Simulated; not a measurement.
**InP: an internal coordinate against the cell**

A grid of calculations on InP (P6_3mc, No. 186; 4 atoms in the cell), to see where the energy is lowest and how it rises around there.

Method: DFT PBE, scalar-relativistic, plane waves, PAW.

16 further runs of the same task are left out: 16 set aside as unsound or not needed.

## Step 1: Starting point

Symmetry: P6_3mc, No. 186, hexagonal system. The conventional cell has a = 4.168 Å, b = 4.168 Å, c = 6.840 Å, α = 90.00°, β = 90.00°, γ = 120.00°. Around In (site symmetry 3m) lie 4 P at 2.55 to 2.56 Å. P (site symmetry 3m) has 4 In at 2.55 to 2.56 Å as nearest neighbours.

Coordinates:

```xyz
4
Lattice="4.1681 0.0000 0.0000 -2.0841 3.6097 0.0000 0.0000 0.0000 6.8400" Properties=species:S:1:pos:R:3 pbc="T T T"
In    2.0841    1.2032    3.4213
In    0.0000    2.4065    0.0013
P     2.0841    1.2032    5.9837
P     0.0000    2.4065    2.5637
```

Source of the structure: the Materials Project (structure only).

## Step 2: Probe: one point at the start

input.yaml reads:

```yaml
crystal:
  lattice:
    - [4.1681106533, 0.0, 0.0]
    - [-2.0840553266, 3.6096897115, 0.0]
    - [0.0, 0.0, 6.83999007]
  atoms:
    - { symbol: In, position: [0.66666667, 0.33333333, 0.50019625] }
    - { symbol: In, position: [0.33333333, 0.66666667, 0.00019625] }
    - { symbol: P, position: [0.66666667, 0.33333333, 0.87480475] }
    - { symbol: P, position: [0.33333333, 0.66666667, 0.37480475] }
basis:
  ecutwfc: 420
kpoints:
  mp_grid: { grid: [6, 6, 4] }
hamiltonian:
  xc: pbe
  pseudopotentials: { kind: paw, paw: { folder: soft_1 } }
scf:
  occupations: { method: gaussian, width: 0.1 }
output:
  forces: true
  stress: true
  eigenvalues: true
```

Run with:

```bash
> dft run input.yaml --threads 1 --pin off --max-ram 2048MiB --backend cpu --events-out ev --progress --plain --runs-dir out
```

The log of the run, cut to the lines that bear on the results:

```text
Warning: RAYON_NUM_THREADS=1 ignored (pool sized by the plan → 1); use --threads N
[...]
Pseudopotentials: kind: paw
Pseudopotential: In, paw, valence charge 13, recommended cutoff 420 eV (normal), <dir>
Pseudopotential: P, paw, valence charge 5, recommended cutoff 420 eV (normal), <dir>
Functional definition: PBE
[...]
Crystal: 4 atoms, lattice volume = 102.912 Å³
Basis set: ecut = 420 eV, 1985 PW (Γ), exchange–correlation on 60×60×96 points (8 copies of the dense FFT grid, shifted against one another)
Bands: 22, of which v1, the nominal top of the filled ones, is band 18 counted from 1 (17 counted from 0)
Symmetry: 12 space group operations
Space group: P63mc (ITA 186), of the structure as read, at distance tolerance 4.7e-5 Å
[...]
SCF converged after 8 iterations
Free energy (F): -12708.103144 eV
[...]
E sigma→0 (E₀):  -12708.103144 eV
Entropy (-TS):   -0.000000 eV (-0.000 meV/atom)
Fermi energy:    7.131971 eV
[...]
--- Forces (eV/Å), atoms counted from 1 ---
  atom   1  In     0.00000000     0.00000000     0.00234482
  atom   2  In     0.00000000    -0.00000000     0.00234482
  atom   3  P     -0.00000000     0.00000000    -0.00235434
  atom   4  P      0.00000000    -0.00000000    -0.00235434
[...]
--- Stress (GPa, compression-positive) ---
        1.771814      -0.000000       0.000000
       -0.000000       1.771814       0.000000
        0.000000       0.000000       1.721161
  P = ⅓ Tr σ = 1.7549 GPa (17.549 kbar)
--- Band table (eV; the first three rows and the last of 21) ---
[... band rows left out ...]
[...]
```

Wall time 8.6 s (1 thread of Arm Neoverse N1, shared host); peak memory 0.31 GiB.

Read-out: pressure 1.8 GPa, largest force 0.00 eV/Å, gap on this mesh 0.65 eV. The gap decides the next run's mesh: 9×9×4 points and a smearing of 0.02 eV.

## Step 3: Relaxing cell and atoms

input.yaml: that of step 2 with these lines changed.

```diff
@@ -13,3 +13,3 @@
 kpoints:
-  mp_grid: { grid: [6, 6, 4] }
+  mp_grid: { grid: [9, 9, 4] }
 hamiltonian:
@@ -18,3 +18,3 @@
 scf:
-  occupations: { method: gaussian, width: 0.1 }
+  occupations: { method: gaussian, width: 0.02 }
 output:
@@ -23 +23,10 @@
   eigenvalues: true
+  write_density: true
+  write_potential: true
+  elf: true
+  volumetric_format: npy
+relax:
+  adjacent_minimum: "off"
+  f_tol: 0.005
+  max_steps: 80
+  cell: { stress_tol: 0.05 }
```

Run with:

```bash
> dft run input.yaml --threads 1 --pin off --max-ram 2048MiB --backend cpu --events-out ev --progress --plain --runs-dir out
```

The log of the run, cut to the lines that bear on the results:

```text
Warning: RAYON_NUM_THREADS=1 ignored (pool sized by the plan → 1); use --threads N
[...]
Pseudopotentials: kind: paw
Pseudopotential: In, paw, valence charge 13, recommended cutoff 420 eV (normal), <dir>
Pseudopotential: P, paw, valence charge 5, recommended cutoff 420 eV (normal), <dir>
Functional definition: PBE
[...]
Crystal: 4 atoms, lattice volume = 102.912 Å³
[...]
  cell:  # Å, volume = 105.8317 Å³
    - [4.207672444457632, -2.914154327157415e-11, 0.0]
    - [-2.103836222203579, 3.6439512277186483, 0.0]
    - [0.0, 0.0, 6.902421222494172]
  atoms:
    - { symbol: In, position: [0.6666666666666666, 0.33333333333333337, 0.5000998319004418] }
    - { symbol: In, position: [0.33333333333333337, 0.6666666666666667, 9.983190044181051e-5] }
    - { symbol: P, position: [0.6666666666666666, 0.33333333333333337, 0.8749011680995582] }
    - { symbol: P, position: [0.33333333333333337, 0.6666666666666667, 0.3749011680995582] }
```

Wall time 70 s (1 thread of Arm Neoverse N1, shared host); peak memory 0.37 GiB.

The steps of the relaxation:

```csv
step,E - E(step 1) (eV/cell),largest force component (eV/Å),pressure (GPa),volume (Å³)
1,0.0000,0.0003,1.75,102.91
2,-0.0144,0.0024,-0.33,106.40
3,-0.0151,0.0008,-0.02,105.83
4,-0.0154,0.0008,-0.02,105.83
```

Step 1 is the start. Step 4 repeats the geometry before it on a plane-wave basis chosen anew for that cell, so its energy need not be comparable with the rows above.

|  | before | after | change |
| --- | --- | --- | --- |
| a (Å) | 4.168 | 4.208 | +0.9 % |
| b (Å) | 4.168 | 4.208 | +0.9 % |
| c (Å) | 6.840 | 6.902 | +0.9 % |
| volume (Å³/atom) | 25.73 | 26.46 | +2.8 % |
| shortest distance (Å) | 2.555 | 2.578 | +0.9 % |
| space group (0.01 Å) | P6_3mc | P6_3mc | same |

The run keeps the 12 symmetry operations of the start, so it could not have lowered the symmetry.

Density in a lattice plane of the grid's cell (edges 4.21 and 6.90 Å, at 0.333 of the third edge), which holds In and P.

Ten even steps from ' ' (0.02 e/Å³) to '@' (9.74 e/Å³):
```
                            
                            
                            
                            
                            
                            
                            
                ..::::      
              ..==##**--    
              ::**@@@@==..  
              ..==##**--    
                ..::::      
                            
                            
                            
                            
                            
                            
                            
                            
```
Columns run along the first of these edges and rows up along the second, over one cell in 14 and 20 even steps from the bottom left corner. Atoms in the plane (fractional): In at (0.67, 0.50), P at (0.67, 0.87).

ELF in the same plane.

Ten even steps from '0' (0.00) to '9' (0.88):
```
52223689745898
63224799300598
63124788200488
52113688866887
31001478999986
10000246777763
10000122222222
11111222222222
23333222000122
35554322000022
56776422000122
67777532222223
67776532222224
55665432222223
34444211000012
12332100000000
11221100000000
12222122333221
22222346666654
32222478888886
```
Columns run along the first of these edges and rows up along the second, over one cell in 14 and 20 even steps from the bottom left corner. Atoms in the plane (fractional): In at (0.67, 0.50), P at (0.67, 0.87).

Both are smooth fields of the valence electrons: close to the nuclei they are not physical.

The highest ELF values outside the cores: 0.90 on the P–In line, 0.9 Å from P; 0.89 in the shell around P, 0.8 Å from P.

## Step 4: Relaxation repeated

input.yaml reads:

```yaml
crystal:
  lattice:
    - [4.2076724445, 0.0, 0.0]
    - [-2.1038362222, 3.6439512277, 0.0]
    - [0.0, 0.0, 6.9024212225]
  atoms:
    - { symbol: In, position: [0.6666666667, 0.3333333333, 0.5000998319] }
    - { symbol: In, position: [0.3333333333, 0.6666666667, 9.98319e-05] }
    - { symbol: P, position: [0.6666666667, 0.3333333333, 0.8749011681] }
    - { symbol: P, position: [0.3333333333, 0.6666666667, 0.3749011681] }
basis:
  ecutwfc: 420
kpoints:
  mp_grid: { grid: [12, 12, 6] }
hamiltonian:
  xc: pbe
  pseudopotentials: { kind: paw, paw: { folder: soft_1 } }
scf:
  occupations: { method: gaussian, width: 0.02 }
output:
  forces: true
  stress: true
  eigenvalues: true
  write_density: true
  write_potential: true
  elf: true
  volumetric_format: npy
relax:
  adjacent_minimum: "off"
  f_tol: 0.005
  max_steps: 80
  cell: { stress_tol: 0.05 }
```

Run with:

```bash
> dft run input.yaml --threads 1 --pin off --max-ram 2048MiB --backend cpu --events-out ev --progress --plain --runs-dir out
```

The log of the run, cut to the lines that bear on the results:

```text
Warning: RAYON_NUM_THREADS=1 ignored (pool sized by the plan → 1); use --threads N
[...]
Pseudopotentials: kind: paw
Pseudopotential: In, paw, valence charge 13, recommended cutoff 420 eV (normal), <dir>
Pseudopotential: P, paw, valence charge 5, recommended cutoff 420 eV (normal), <dir>
Functional definition: PBE
[...]
Crystal: 4 atoms, lattice volume = 105.832 Å³
[...]
  cell:  # Å, volume = 105.8317 Å³
    - [4.207672444476462, -2.8867403695302067e-11, 0.0]
    - [-2.103836222213231, 3.643951227734818, 0.0]
    - [0.0, 0.0, 6.9024212225]
  atoms:
    - { symbol: In, position: [0.6666666666666667, 0.3333333333333333, 0.5000998319] }
    - { symbol: In, position: [0.3333333333333333, 0.6666666666666666, 9.98319e-5] }
    - { symbol: P, position: [0.6666666666666667, 0.3333333333333333, 0.8749011681] }
    - { symbol: P, position: [0.3333333333333333, 0.6666666666666666, 0.3749011681] }
```

It took 79 s on 1 thread of Arm Neoverse N1, shared host; peak memory 0.42 GiB.

Relaxation path:

```csv
step,energy from step 1 (eV/cell),largest force component (eV/Å),pressure (GPa),volume (Å³)
1,0.0000,0.0003,-0.01,105.83
2,0.0000,0.0003,-0.01,105.83
```

Step 1 is the start. Step 2 repeats the geometry before it on a plane-wave basis chosen anew for that cell, so its energy need not be comparable with the rows above.

|  | before | after | change |
| --- | --- | --- | --- |
| a (Å) | 4.208 | 4.208 | 0.0 % |
| b (Å) | 4.208 | 4.208 | 0.0 % |
| c (Å) | 6.902 | 6.902 | 0.0 % |
| volume (Å³/atom) | 26.46 | 26.46 | 0.0 % |
| shortest distance (Å) | 2.578 | 2.578 | 0.0 % |
| space group (0.01 Å) | P6_3mc | P6_3mc | same |

Forces and stress were held to the start's 12 operations: a distortion of lower symmetry was not tested.

Density in a lattice plane of the grid's cell (edges 4.21 and 6.90 Å, at 0.333 of the third edge), which holds In and P.

Values in e/Å³, 12 rows by 8 columns:
```
0.22 0.15 0.16 0.30 0.69 0.36 0.53 0.56
0.16 0.07 0.09 0.23 0.62 0.38 0.52 0.49
0.08 0.03 0.04 0.12 0.35 0.64 0.57 0.25
0.05 0.02 0.03 0.08 0.22 0.42 0.37 0.16
0.09 0.05 0.06 0.14 0.75 3.50 2.60 0.39
0.18 0.13 0.14 0.26 2.21 9.13 6.93 0.92
0.22 0.22 0.22 0.25 0.76 3.49 2.59 0.43
0.16 0.19 0.19 0.15 0.16 0.24 0.22 0.15
0.08 0.10 0.10 0.07 0.05 0.04 0.04 0.05
0.05 0.07 0.07 0.05 0.03 0.03 0.03 0.04
0.09 0.12 0.12 0.09 0.10 0.11 0.10 0.09
0.18 0.20 0.19 0.21 0.35 0.50 0.46 0.29
```
Columns run along the first of these edges and rows up along the second, over one cell in 8 and 12 even steps from the bottom left corner. Atoms in the plane (fractional): In at (0.67, 0.50), P at (0.67, 0.87).

ELF in the same plane.

Values, 12 rows by 8 columns:
```
0.54 0.22 0.27 0.70 0.83 0.10 0.33 0.85
0.54 0.16 0.24 0.67 0.76 0.12 0.29 0.79
0.29 0.05 0.09 0.44 0.78 0.88 0.86 0.70
0.12 0.03 0.04 0.20 0.35 0.34 0.35 0.32
0.20 0.15 0.17 0.21 0.25 0.13 0.17 0.23
0.33 0.49 0.47 0.26 0.19 0.01 0.02 0.24
0.54 0.67 0.66 0.40 0.23 0.13 0.17 0.22
0.54 0.61 0.60 0.45 0.23 0.23 0.22 0.27
0.29 0.43 0.40 0.23 0.10 0.08 0.08 0.12
0.12 0.21 0.19 0.09 0.04 0.03 0.04 0.05
0.20 0.21 0.20 0.21 0.33 0.41 0.40 0.28
0.33 0.22 0.23 0.48 0.78 0.75 0.77 0.73
```
Columns run along the first of these edges and rows up along the second, over one cell in 8 and 12 even steps from the bottom left corner. Atoms in the plane (fractional): In at (0.67, 0.50), P at (0.67, 0.87).

Both are smooth fields of the valence electrons: close to the nuclei they are not physical.

Maxima of ELF outside the ion cores: 0.90 on the P–In line, 0.9 Å from P; 0.89 in the shell around P, 0.8 Å from P.

## Step 5: Reference cell

input.yaml: that of step 4 with these lines changed.

```diff
@@ -13,3 +13,3 @@
 kpoints:
-  mp_grid: { grid: [12, 12, 6] }
+  mp_grid: { grid: [9, 9, 6] }
 hamiltonian:
@@ -18,3 +18,3 @@
 scf:
-  occupations: { method: gaussian, width: 0.02 }
+  occupations: { method: gaussian, width: 0.05 }
 output:
@@ -27,6 +27 @@
   volumetric_format: npy
-relax:
-  adjacent_minimum: "off"
-  f_tol: 0.005
-  max_steps: 80
-  cell: { stress_tol: 0.05 }
```

Run with:

```bash
> dft run input.yaml --threads 1 --pin off --max-ram 2048MiB --backend cpu --events-out ev --progress --plain --runs-dir out
```

The log of the run:

```text
Warning: RAYON_NUM_THREADS=1 ignored (pool sized by the plan → 1); use --threads N
Engine: dft, aarch64-unknown-linux-gnu
Pseudopotentials: kind: paw
Pseudopotential: In, paw, valence charge 13, recommended cutoff 420 eV (normal), <dir>
Pseudopotential: P, paw, valence charge 5, recommended cutoff 420 eV (normal), <dir>
Functional definition: PBE
  parameter kappa = 0.804
  parameter beta = 0.06672455060314922
  exchange = pbe_x(kappa = kappa, mu = beta*pi^2/3)
  correlation = pbe_c(beta = beta)
Crystal: 4 atoms, lattice volume = 105.832 Å³
Basis set: ecut = 420 eV, 2057 PW (Γ), exchange–correlation on 60×60×96 points (8 copies of the dense FFT grid, shifted against one another)
Bands: 22, of which v1, the nominal top of the filled ones, is band 18 counted from 1 (17 counted from 0)
Symmetry: 12 space group operations
Space group: P63mc (ITA 186), of the structure as read, at distance tolerance 4.7e-5 Å
k-points: 48 of 486 (time reversal used)
Non-local potential: In, projectors of the file, l = 0: 2, l = 1: 2, l = 2: 2, l = 3: 1
Non-local potential: P, projectors of the file, l = 0: 2, l = 1: 2, l = 2: 1
PAW form: soft (Blöchl's): semilocal exchange-correlation on the pseudo side does not see the compensation charge
PAW one-centre angular grid: In, 590 points (default); XC on 64 Gauss nodes
PAW one-centre angular grid: P, 110 points (default); XC on 64 Gauss nodes
Initial density: superposition of atomic densities (chi_scale 0.1, normalization cell, long waves kept (reshape's long-wave potential 0.00 eV rms))
Initial wavefunctions: pseudopotential atomic-orbital guess
Functional: x = pbe(κ = 0.804, μ = 0.2195149727645171), c = pbe(β = 0.06672455060314922)
SCF iter   1: F=—  HF=-12708.557094 eV  |F-HF|=—  |Δ(HF+E_count)|=         —  Δρ=3.32e-2  dr2=1.71e0  ethr=3.10e-3  ⟨swp⟩=7.1  Hψ=5812  notcnv=0
preconditioner: auto → Resta (q_TF=auto, 2.279 Å⁻¹)  ε∞=3.8  [insulator: Δε(μ)=0.783 eV  Ē_g=12.891 eV  σ=0.050 eV  W_gap=1.00  n_scr=22 (ndim 8)  ℏωp=21.7 eV  f_vac=0.000  D(μ)=0.00/eV (n_scr^D=0)  ε∞_Penn≈3.8]
SCF iter   2: F=—  HF=-12708.166841 eV  |F-HF|=—  |Δ(HF+E_count)|=   3.90e-1  Δρ=1.76e-2  dr2=3.45e-1  ethr=3.10e-3  ⟨swp⟩=2.2  Hψ=1802  notcnv=0
SCF iter   3: F=—  HF=-12708.123565 eV  |F-HF|=—  |Δ(HF+E_count)|=   4.33e-2  Δρ=4.21e-3  dr2=2.32e-2  ethr=9.58e-4  ⟨swp⟩=2.1  Hψ=1467  notcnv=0
SCF iter   4: F=—  HF=-12708.128603 eV  |F-HF|=—  |Δ(HF+E_count)|=   5.04e-3  Δρ=8.76e-4  dr2=1.51e-3  ethr=6.45e-5  ⟨swp⟩=2.2  Hψ=1609  notcnv=0
SCF iter   5: F=—  HF=-12708.130187 eV  |F-HF|=—  |Δ(HF+E_count)|=   1.58e-3  Δρ=4.24e-4  dr2=1.87e-4  ethr=4.20e-6  ⟨swp⟩=2.0  Hψ=1926  notcnv=0
SCF iter   6: F=—  HF=-12708.130497 eV  |F-HF|=—  |Δ(HF+E_count)|=   3.10e-4  Δρ=5.43e-5  dr2=3.67e-6  ethr=5.18e-7  ⟨swp⟩=2.0  Hψ=1920  notcnv=0
SCF iter   7: F=—  HF=-12708.130541 eV  |F-HF|=—  |Δ(HF+E_count)|=   4.42e-5  Δρ=1.08e-5  dr2=1.96e-7  ethr=1.02e-8  ⟨swp⟩=3.8  Hψ=2278  notcnv=0
SCF iter   8: F=-12708.130542 eV  HF=-12708.130542 eV  |F-HF|=1.83e-8  |Δ(HF+E_count)|=   6.28e-7  Δρ=2.58e-6  dr2=1.03e-8  ethr=2.78e-10  ⟨swp⟩=13.1  Hψ=8809  notcnv=0
SCF 1 converged in 8 iterations: F = -12708.130542 eV  dr2 = 1.03e-8
SCF converged after 8 iterations
Free energy (F): -12708.130542 eV
Harris-Foulkes:  -12708.130542 eV  (|F-HF|=1.83e-8)
Internal energy: -12708.130542 eV  (E = F + TS)
E sigma→0 (E₀):  -12708.130542 eV
Fermi energy:    6.703699 eV
--- Per-component energies (eV) ---
  E_band       = -121.192021
  E_kinetic    = 572.379513
  E_local      = -2727.062757  (includes V_loc(G=0)·N_el)
  E_nonlocal   = 719.077448
  E_hartree    = 1092.512266
  E_xc         = -429.638396
  E_vxc        = -298.234857  (∫ρ·V_xc dr)
  E_paw        = -9536.797114  (= ΣΔE_a)
  E_vpaw       = -572.377744  (= ΣTr[D̂ρ^β])
  E_aug_tail   = 0.000281  (compensation charges beyond the density's cutoff)
  E_ewald      = -2398.601783
  E_smearing   = -0.000000  (= −TS)
  E_closure    = -0.000000  (closes the sum)
  Σ components = -12708.130542   (vs F -12708.130542, Δ=0.00e0)
--- Forces (eV/Å), atoms counted from 1 ---
  atom   1  In    -0.00000000    -0.00000000    -0.00031863
  atom   2  In    -0.00000000     0.00000000    -0.00031863
  atom   3  P      0.00000000    -0.00000000     0.00030992
  atom   4  P     -0.00000000     0.00000000     0.00030992
  max |Σ_I F_I| component: 1.74e-5 eV/Å
--- Stress (GPa, compression-positive) ---
       -0.019713       0.000000      -0.000000
        0.000000      -0.019713       0.000000
       -0.000000       0.000000       0.005422
  P = ⅓ Tr σ = -0.0113 GPa (-0.113 kbar)
--- Band table (eV; the first three rows and the last of 48) ---
  k-point 0: bands = ["-7.7825", "-7.6831", "-7.6780", "-7.6780", "-7.6589", "-7.6589", "-7.5691", "-7.5691", "-7.5404", "-7.5404", "-4.7827", "-3.2104", "0.9367", "5.4899", "5.4899", "6.3569", "6.4518", "6.4518", "6.9522", "7.5886", "10.4070", "10.4070"]
  k-point 1: bands = ["-7.7759", "-7.6899", "-7.6770", "-7.6770", "-7.6605", "-7.6605", "-7.5668", "-7.5668", "-7.5420", "-7.5420", "-4.7093", "-3.3759", "1.2360", "5.4252", "5.5440", "5.5440", "6.3735", "6.3735", "7.6593", "7.7273", "10.4761", "10.4761"]
  k-point 2: bands = ["-7.7580", "-7.7083", "-7.6742", "-7.6742", "-7.6646", "-7.6646", "-7.5610", "-7.5610", "-7.5467", "-7.5467", "-4.4950", "-3.7528", "2.0071", "4.2210", "5.6978", "5.6978", "6.1727", "6.1727", "7.8612", "8.2451", "10.6762", "10.6762"]
  k-point 47: bands = ["-7.8030", "-7.8030", "-7.6314", "-7.6314", "-7.6259", "-7.6259", "-7.5590", "-7.5590", "-7.5557", "-7.5557", "-2.7312", "-2.7312", "0.9662", "0.9662", "3.4144", "3.4144", "5.0909", "5.0909", "8.9311", "8.9311", "11.1316", "11.1316"]
```

Wall time 27 s (1 thread of Arm Neoverse N1, shared host); peak memory 0.35 GiB.

Density in a lattice plane of the grid's cell (edges 4.21 and 6.90 Å, at 0.333 of the third edge), which holds In and P.

Ten even steps from '0' (0.02 e/Å³) to '9' (9.74 e/Å³):
```
00000000000000
00000000000000
00000000000000
00000000000000
00000000000000
00000000000000
00000000000000
00000000122000
00000001476300
00000002699410
00000001476300
00000000122000
00000000000000
00000000000000
00000000000000
00000000000000
00000000000000
00000000000000
00000000000000
00000000000000
```
Columns run along the first of these edges and rows up along the second, over one cell in 14 and 20 even steps from the bottom left corner. Atoms in the plane (fractional): In at (0.67, 0.50), P at (0.67, 0.87).

ELF in the same plane.

Values, 12 rows by 8 columns:
```
0.54 0.22 0.27 0.70 0.83 0.10 0.33 0.85
0.54 0.16 0.24 0.67 0.76 0.12 0.29 0.79
0.29 0.05 0.09 0.44 0.78 0.88 0.86 0.70
0.12 0.03 0.04 0.20 0.35 0.34 0.35 0.32
0.20 0.15 0.17 0.21 0.25 0.13 0.17 0.23
0.33 0.49 0.47 0.26 0.19 0.01 0.02 0.24
0.54 0.67 0.66 0.40 0.23 0.13 0.17 0.22
0.54 0.61 0.60 0.45 0.23 0.23 0.22 0.27
0.29 0.43 0.40 0.23 0.10 0.08 0.08 0.12
0.12 0.21 0.19 0.09 0.04 0.03 0.04 0.05
0.20 0.21 0.20 0.21 0.33 0.41 0.40 0.28
0.33 0.22 0.23 0.48 0.78 0.75 0.77 0.73
```
Columns run along the first of these edges and rows up along the second, over one cell in 8 and 12 even steps from the bottom left corner. Atoms in the plane (fractional): In at (0.67, 0.50), P at (0.67, 0.87).

Both are smooth fields of the valence electrons: close to the nuclei they are not physical.

The highest ELF values outside the cores: 0.90 on the P–In line, 0.9 Å from P; 0.89 in the shell around P, 0.8 Å from P.

## Step 6: Changing settings: occupations.method cold, occupations.width 0.01, dr2_threshold 1.0e-11, ecutwfc left out

input.yaml: that of step 5 with these lines changed.

```diff
@@ -10,4 +10,2 @@
     - { symbol: P, position: [0.3333333333, 0.6666666667, 0.3749011681] }
-basis:
-  ecutwfc: 420
 kpoints:
@@ -18,10 +16,7 @@
 scf:
-  occupations: { method: gaussian, width: 0.05 }
+  occupations: { method: cold, width: 0.01 }
+  convergence: { dr2_threshold: 1.0e-11 }
 output:
   forces: true
+  eigenvalues: true
   stress: true
-  eigenvalues: true
-  write_density: true
-  write_potential: true
-  elf: true
-  volumetric_format: npy
```

Run with:

```bash
> dft run input.yaml --threads 1 --pin off --max-ram 2048MiB --backend cpu --events-out ev --progress --plain --runs-dir out
```

The log of the run, cut to the lines that bear on the results:

```text
Warning: RAYON_NUM_THREADS=1 ignored (pool sized by the plan → 1); use --threads N
[...]
Pseudopotentials: kind: paw
Pseudopotential: In, paw, valence charge 13, recommended cutoff 420 eV (normal), <dir>
Pseudopotential: P, paw, valence charge 5, recommended cutoff 420 eV (normal), <dir>
Functional definition: PBE
[...]
Crystal: 4 atoms, lattice volume = 105.832 Å³
[...]
  atom   1  In     0.00000000    -0.00000000    -0.00030964
  atom   2  In    -0.00000000     0.00000000    -0.00030964
  atom   3  P      0.00000000    -0.00000000     0.00030882
  atom   4  P     -0.00000000     0.00000000     0.00030882
[...]
--- Stress (GPa, compression-positive) ---
       -0.019712       0.000000      -0.000000
       -0.000000      -0.019712       0.000000
       -0.000000       0.000000       0.005440
  P = ⅓ Tr σ = -0.0113 GPa (-0.113 kbar)
--- Band table (eV; the first three rows and the last of 48) ---
[... band rows left out ...]
[...]
```

Wall time 24 s (1 thread of Arm Neoverse N1, shared host); peak memory 0.35 GiB.

| run | ending | energy change | pressure (GPa) | gap (eV) | force (eV/Å) | cycles | time |
| --- | --- | --- | --- | --- | --- | --- | --- |
| step 5 | converged | 0 | 0.0 | 0.50 | 0.00 | 8 | 27 s |
| variant | converged | 0.0 meV/atom (σ→0) | 0.0 | 0.50 | 0.00 | 10 | 24 s |

The changed input (smearing and convergence setting) leaves the energy the same to the digits printed.

(Part 1 of 2 ends here.)
